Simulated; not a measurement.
# NiO2: tests of the settings

The task, for NiO2: sweep the occupation rule and width, then make a cell with atoms moved and axes strained at random.

Computed with an electronic-structure code (DFT PBE, scalar-relativistic, plane waves, PAW, unless a step's input says otherwise).

1 further run of the same task is left out (set aside as unsound or not needed).

## Step 1: The system as given

Symmetry: C2/m, No. 12, monoclinic system. Conventional cell: a = 4.875 Å, b = 2.814 Å, c = 4.802 Å, α = 90.00°, β = 109.55°, γ = 90.00°. Ni (site symmetry 2/m) is surrounded by 6 O at 1.92 to 1.95 Å. O (site symmetry m) has 3 Ni at 1.92 to 1.95 Å as nearest neighbours.

Cell or atoms stand a little off a more symmetric structure (R-3m at a tolerance of 0.3 Å), so results at this geometry aren't those of that ideal crystal.

Structure file:

```cif
data_structure
_symmetry_space_group_name_H-M 'P 1'
_symmetry_Int_Tables_number 1
_cell_length_a 2.8146
_cell_length_b 2.8146
_cell_length_c 4.8023
_cell_angle_alpha 106.851
_cell_angle_beta 106.851
_cell_angle_gamma 59.987
_cell_volume 31.04
loop_
_atom_site_label
_atom_site_type_symbol
_atom_site_fract_x
_atom_site_fract_y
_atom_site_fract_z
_atom_site_occupancy
Ni1 Ni 0.00000 0.00000 0.00000 1
O1 O 0.73800 0.73800 0.23100 1
O2 O 0.26200 0.26200 0.76900 1
```

The structure comes from the Crystallography Open Database; it is used as listed.

## Step 2: The base run, which the others are set against

Input file input.yaml:

```yaml
crystal:
  lattice:
    - [2.4377, -1.40705, 0.0]
    - [2.4377, 1.40705, 0.0]
    - [-1.60732, 0.0, 4.52531]
  atoms:
    - { symbol: Ni, position: [0.0, 0.0, 0.0] }
    - { symbol: O, position: [0.738, 0.738, 0.231] }
    - { symbol: O, position: [0.262, 0.262, 0.769] }
basis:
  ecutwfc: 420
kpoints:
  mp_grid: { grid: [12, 12, 6] }
hamiltonian:
  xc: pbe
scf:
  occupations: { method: gaussian, width: 0.02 }
output:
  forces: true
  stress: true
  eigenvalues: true
  populations: true
  write_density: true
  write_potential: true
  elf: true
  volumetric_format: npy
```

It was run beforehand and gave: -2323.8481 eV/atom at zero smearing, pressure -10.00 GPa, largest force 1.766 eV/Å, gap on the mesh 0.75 eV, in 8 SCF cycles and 25 s.

## Step 3: Occupation rule and width set to Gaussian 0.05 eV

input.yaml: that of step 2 with these lines changed.

```diff
@@ -16,3 +16,3 @@
 scf:
-  occupations: { method: gaussian, width: 0.02 }
+  occupations: { method: gaussian, width: 0.05 }
 output:
@@ -21,6 +21 @@
   eigenvalues: true
-  populations: true
-  write_density: true
-  write_potential: true
-  elf: true
-  volumetric_format: npy
```

The run is started by

```bash
dft run input.yaml --threads 1 --pin off --max-ram 2560MiB --backend cpu --events-out ev --progress --plain --runs-dir out
```

The log of the run, cut to the lines that bear on the results:

```text
Warning: RAYON_NUM_THREADS=1 ignored (pool sized by the plan → 1); use --threads N
[...]
Pseudopotentials: kind: paw
Pseudopotential: Ni, paw, valence charge 18, recommended cutoff 420 eV (normal), Ni.paw
Pseudopotential: O, paw, valence charge 6, recommended cutoff 420 eV (normal), O.paw
Functional definition: PBE
[...]
Crystal: 3 atoms, lattice volume = 31.043 Å³
Basis set: ecut = 420 eV, 613 PW (Γ), exchange–correlation on 40×40×72 points (8 copies of the dense FFT grid, shifted against one another)
Bands: 19, of which v1, the nominal top of the filled ones, is band 15 counted from 1 (14 counted from 0)
Symmetry: 4 space group operations
Space group: C2/m (ITA 12), of the structure as read, at distance tolerance 3.1e-5 Å
k-points: 242 of 864
[...]
SCF iter   1: F=—  HF=-6971.545482 eV  |F-HF|=—  |Δ(HF+E_count)|=         —  Δρ=8.34e-3  dr2=8.64e-3  ethr=1.77e-3  ⟨swp⟩=5.7  Hψ=19372  notcnv=0
[...]
SCF iter   8: F=-6971.544350 eV  HF=-6971.544350 eV  |F-HF|=3.64e-10  |Δ(HF+E_count)|=   3.09e-9  Δρ=2.99e-6  dr2=1.35e-9  ethr=2.04e-10  ⟨swp⟩=2.3  Hψ=16484  notcnv=0
[...]
SCF converged after 8 iterations
Free energy (F): -6971.544350 eV
[...]
E sigma→0 (E₀):  -6971.544350 eV
Fermi energy:    7.730873 eV
[...]
--- Forces (eV/Å), atoms counted from 1 ---
  atom   1  Ni     0.00000000     0.00000000     0.00000000
  atom   2  O      0.21699495     0.00000000    -1.75274048
  atom   3  O     -0.21699495    -0.00000000     1.75274048
[...]
--- Stress (GPa, compression-positive) ---
       -8.234907      -0.000000       2.274174
       -0.000000      -6.903640       0.000000
        2.274175       0.000000     -14.847563
  P = ⅓ Tr σ = -9.9954 GPa (-99.954 kbar)
--- Band table (eV; the first three rows and the last of 242) ---
  k-point 0: bands = ["-96.6409", "-57.0330", "-57.0012", "-56.9015", "-11.6176", "-9.6472", "1.6890", "2.6787", "2.7582", "5.4335", "5.4753", "6.5506", "6.6186", "6.7399", "6.9509", "9.2208", "9.3378", "14.6933", "18.3252"]
[...]
```

Run time: 18 s. Hardware: 1 thread of Intel Xeon at 2.50GHz (Skylake/Cascade Lake), shared host; peak memory 0.42 GiB.

Result: -2323.8481 eV/atom at zero smearing, pressure -10.00 GPa, largest force 1.766 eV/Å and a gap of 0.75 eV on the mesh.

## Step 4: Occupation rule and width: Gaussian 0.16 eV

input.yaml: that of step 3 with these lines changed.

```diff
@@ -16,3 +16,3 @@
 scf:
-  occupations: { method: gaussian, width: 0.05 }
+  occupations: { method: gaussian, width: 0.16 }
 output:
```

The run is started by

```bash
dft run input.yaml --threads 1 --pin off --max-ram 2560MiB --backend cpu --events-out ev --progress --plain --runs-dir out
```

The log of the run, cut to the lines that bear on the results:

```text
Warning: RAYON_NUM_THREADS=1 ignored (pool sized by the plan → 1); use --threads N
[...]
[... 4 set-up lines as earlier in the session ...]
[...]
Crystal: 3 atoms, lattice volume = 31.043 Å³
Basis set: ecut = 420 eV, 613 PW (Γ), exchange–correlation on 40×40×72 points (8 copies of the dense FFT grid, shifted against one another)
Bands: 19, of which v1, the nominal top of the filled ones, is band 15 counted from 1 (14 counted from 0)
[... 2 set-up lines as earlier in the session ...]
k-points: 242 of 864
[...]
SCF iter   1: F=—  HF=-6971.545521 eV  |F-HF|=—  |Δ(HF+E_count)|=         —  Δρ=8.34e-3  dr2=8.60e-3  ethr=1.77e-3  ⟨swp⟩=5.0  Hψ=18264  notcnv=0
[...]
SCF iter   8: F=-6971.544350 eV  HF=-6971.544350 eV  |F-HF|=1.28e-9  |Δ(HF+E_count)|=   2.01e-9  Δρ=2.86e-6  dr2=7.73e-10  ethr=2.27e-10  ⟨swp⟩=2.2  Hψ=16388  notcnv=0
[...]
SCF converged after 8 iterations
Free energy (F): -6971.544350 eV
[...]
E sigma→0 (E₀):  -6971.544348 eV
Entropy (-TS):   -0.000005 eV (-0.002 meV/atom)
Fermi energy:    7.757850 eV
[...]
--- Forces (eV/Å), atoms counted from 1 ---
  atom   1  Ni     0.00000000     0.00000000     0.00000000
  atom   2  O      0.21699010     0.00000000    -1.75272140
  atom   3  O     -0.21699010    -0.00000000     1.75272140
[...]
--- Stress (GPa, compression-positive) ---
       -8.234662      -0.000000       2.274124
       -0.000000      -6.903483       0.000000
        2.274125       0.000000     -14.847399
  P = ⅓ Tr σ = -9.9952 GPa (-99.952 kbar)
--- Band table (eV; the first three rows and the last of 242) ---
  k-point 0: bands = ["-96.6409", "-57.0330", "-57.0012", "-56.9016", "-11.6176", "-9.6472", "1.6890", "2.6787", "2.7582", "5.4335", "5.4753", "6.5506", "6.6186", "6.7399", "6.9509", "9.2208", "9.3378", "14.6933", "18.3252"]
[...]
```

Run time: 18 s. Hardware: 1 thread of Intel Xeon at 2.50GHz (Skylake/Cascade Lake), shared host; peak memory 0.42 GiB.

This run gives -2323.8481 eV/atom at zero smearing, pressure -10.00 GPa, largest force 1.766 eV/Å and a gap of 0.75 eV on the mesh.

## Step 5: Occupation rule and width set to Gaussian 0.31 eV

input.yaml: that of step 4 with these lines changed.

```diff
@@ -16,3 +16,3 @@
 scf:
-  occupations: { method: gaussian, width: 0.16 }
+  occupations: { method: gaussian, width: 0.31 }
 output:
```

The run is started by

```bash
dft run input.yaml --threads 1 --pin off --max-ram 2560MiB --backend cpu --events-out ev --progress --plain --runs-dir out
```

The log of the run, cut to the lines that bear on the results:

```text
Warning: RAYON_NUM_THREADS=1 ignored (pool sized by the plan → 1); use --threads N
[...]
[... 4 set-up lines as earlier in the session ...]
[...]
Crystal: 3 atoms, lattice volume = 31.043 Å³
Basis set: ecut = 420 eV, 613 PW (Γ), exchange–correlation on 40×40×72 points (8 copies of the dense FFT grid, shifted against one another)
Bands: 19, of which v1, the nominal top of the filled ones, is band 15 counted from 1 (14 counted from 0)
[... 2 set-up lines as earlier in the session ...]
k-points: 242 of 864
[...]
SCF iter   1: F=—  HF=-6971.545815 eV  |F-HF|=—  |Δ(HF+E_count)|=         —  Δρ=8.22e-3  dr2=8.42e-3  ethr=1.77e-3  ⟨swp⟩=4.2  Hψ=17810  notcnv=0
[...]
SCF iter   8: F=-6971.544705 eV  HF=-6971.544705 eV  |F-HF|=5.12e-10  |Δ(HF+E_count)|=   3.48e-9  Δρ=2.91e-6  dr2=1.17e-9  ethr=1.92e-10  ⟨swp⟩=2.4  Hψ=16491  notcnv=0
[...]
SCF converged after 8 iterations
Free energy (F): -6971.544705 eV
[...]
E sigma→0 (E₀):  -6971.543331 eV
Entropy (-TS):   -0.002747 eV (-0.916 meV/atom)
Fermi energy:    7.795618 eV
[...]
--- Forces (eV/Å), atoms counted from 1 ---
  atom   1  Ni     0.00000000     0.00000000     0.00000000
  atom   2  O      0.21605871     0.00000000    -1.75104498
  atom   3  O     -0.21605871    -0.00000000     1.75104498
[...]
--- Stress (GPa, compression-positive) ---
       -8.201455      -0.000000       2.264982
       -0.000000      -6.888090       0.000000
        2.264984       0.000000     -14.851111
  P = ⅓ Tr σ = -9.9802 GPa (-99.802 kbar)
--- Band table (eV; the first three rows and the last of 242) ---
  k-point 0: bands = ["-96.6406", "-57.0324", "-57.0005", "-56.9020", "-11.6176", "-9.6474", "1.6887", "2.6789", "2.7585", "5.4339", "5.4754", "6.5505", "6.6185", "6.7395", "6.9506", "9.2211", "9.3378", "14.6932", "18.3250"]
[...]
```

Run time: 17 s. Hardware: 1 thread of Intel Xeon at 2.50GHz (Skylake/Cascade Lake), shared host; peak memory 0.42 GiB.

Read-out: -2323.8478 eV/atom at zero smearing, pressure -9.98 GPa, largest force 1.764 eV/Å and a gap of 0.75 eV on the mesh.

## Step 6: Occupation rule and width set to Fermi–Dirac 0.16 eV

input.yaml: that of step 5 with these lines changed.

```diff
@@ -16,3 +16,3 @@
 scf:
-  occupations: { method: gaussian, width: 0.31 }
+  occupations: { method: fermi_dirac, width: 0.16 }
 output:
```

The run is started by

```bash
dft run input.yaml --threads 1 --pin off --max-ram 2560MiB --backend cpu --events-out ev --progress --plain --runs-dir out
```

The log of the run, cut to the lines that bear on the results:

```text
Warning: RAYON_NUM_THREADS=1 ignored (pool sized by the plan → 1); use --threads N
[...]
[... 4 set-up lines as earlier in the session ...]
[...]
Crystal: 3 atoms, lattice volume = 31.043 Å³
Basis set: ecut = 420 eV, 613 PW (Γ), exchange–correlation on 40×40×72 points (8 copies of the dense FFT grid, shifted against one another)
Bands: 19, of which v1, the nominal top of the filled ones, is band 15 counted from 1 (14 counted from 0)
[... 2 set-up lines as earlier in the session ...]
k-points: 242 of 864
[...]
SCF iter   1: F=—  HF=-6971.550881 eV  |F-HF|=—  |Δ(HF+E_count)|=         —  Δρ=7.64e-3  dr2=7.71e-3  ethr=1.77e-3  ⟨swp⟩=5.0  Hψ=18264  notcnv=0
[...]
SCF iter   8: F=-6971.549972 eV  HF=-6971.549972 eV  |F-HF|=1.07e-9  |Δ(HF+E_count)|=   5.45e-9  Δρ=3.31e-6  dr2=2.20e-9  ethr=1.50e-10  ⟨swp⟩=2.7  Hψ=16291  notcnv=0
[...]
SCF converged after 8 iterations
Free energy (F): -6971.549972 eV
[...]
E sigma→0 (E₀):  -6971.535151 eV
Entropy (-TS):   -0.029642 eV (-9.881 meV/atom)
Fermi energy:    7.797506 eV
[...]
--- Forces (eV/Å), atoms counted from 1 ---
  atom   1  Ni     0.00000000     0.00000000     0.00000000
  atom   2  O      0.21116810     0.00000000    -1.73823584
  atom   3  O     -0.21116810    -0.00000000     1.73823584
[...]
--- Stress (GPa, compression-positive) ---
       -7.981086      -0.000000       2.216937
       -0.000000      -6.746514       0.000000
        2.216938       0.000000     -14.796995
  P = ⅓ Tr σ = -9.8415 GPa (-98.415 kbar)
--- Band table (eV; the first three rows and the last of 242) ---
  k-point 0: bands = ["-96.6392", "-57.0302", "-56.9976", "-56.9032", "-11.6174", "-9.6474", "1.6876", "2.6797", "2.7601", "5.4351", "5.4760", "6.5504", "6.6185", "6.7383", "6.9500", "9.2223", "9.3384", "14.6929", "18.3240"]
[...]
```

It took 17 s on 1 thread of Intel Xeon at 2.50GHz (Skylake/Cascade Lake), shared host; peak memory 0.42 GiB.

Read-out: -2323.8451 eV/atom at zero smearing, pressure -9.84 GPa, largest force 1.751 eV/Å and a gap of 0.76 eV on the mesh.

## Step 7: Occupation rule and width: Methfessel–Paxton 0.16 eV

input.yaml: that of step 6 with these lines changed.

```diff
@@ -16,3 +16,3 @@
 scf:
-  occupations: { method: fermi_dirac, width: 0.16 }
+  occupations: { method: methfessel_paxton, width: 0.16 }
 output:
```

The run is started by

```bash
dft run input.yaml --threads 1 --pin off --max-ram 2560MiB --backend cpu --events-out ev --progress --plain --runs-dir out
```

The log of the run, cut to the lines that bear on the results:

```text
Warning: RAYON_NUM_THREADS=1 ignored (pool sized by the plan → 1); use --threads N
[...]
[... 4 set-up lines as earlier in the session ...]
[...]
Crystal: 3 atoms, lattice volume = 31.043 Å³
Basis set: ecut = 420 eV, 613 PW (Γ), exchange–correlation on 40×40×72 points (8 copies of the dense FFT grid, shifted against one another)
Bands: 19, of which v1, the nominal top of the filled ones, is band 15 counted from 1 (14 counted from 0)
[... 2 set-up lines as earlier in the session ...]
k-points: 242 of 864
[...]
SCF iter   1: F=—  HF=-6971.545520 eV  |F-HF|=—  |Δ(HF+E_count)|=         —  Δρ=8.34e-3  dr2=8.60e-3  ethr=1.77e-3  ⟨swp⟩=5.0  Hψ=18264  notcnv=0
[...]
E sigma→0 (E₀):  -6971.544354 eV
Entropy (-TS):   0.000026 eV (0.009 meV/atom)
Fermi energy:    7.764571 eV
Step filling:    the computed levels leave a gap of 0.7528 eV = 4.7 smearing widths at the electron count; against every level under it full and every level over it empty, smearing changes F+E_penalty+E_count by +1.93e-3 meV and its σ→0 estimate by -4.56e-3 meV
[...]
--- Forces (eV/Å), atoms counted from 1 ---
  atom   1  Ni     0.00000000     0.00000000     0.00000000
  atom   2  O      0.21701999     0.00000000    -1.75274697
  atom   3  O     -0.21701999    -0.00000000     1.75274697
[...]
--- Stress (GPa, compression-positive) ---
       -8.235223      -0.000000       2.274438
       -0.000000      -6.903467       0.000000
        2.274439       0.000000     -14.847303
  P = ⅓ Tr σ = -9.9953 GPa (-99.953 kbar)
--- Band table (eV; the first three rows and the last of 242) ---
  k-point 0: bands = ["-96.6409", "-57.0330", "-57.0012", "-56.9015", "-11.6176", "-9.6472", "1.6890", "2.6787", "2.7582", "5.4335", "5.4753", "6.5506", "6.6186", "6.7399", "6.9510", "9.2208", "9.3378", "14.6933", "18.3252"]
[...]
```

It took 17 s on 1 thread of Intel Xeon at 2.50GHz (Skylake/Cascade Lake), shared host; peak memory 0.42 GiB.

Read-out: -2323.8481 eV/atom at zero smearing, pressure -10.00 GPa, largest force 1.766 eV/Å and a gap of 0.75 eV on the mesh.

(Part 1 of 2 ends here.)
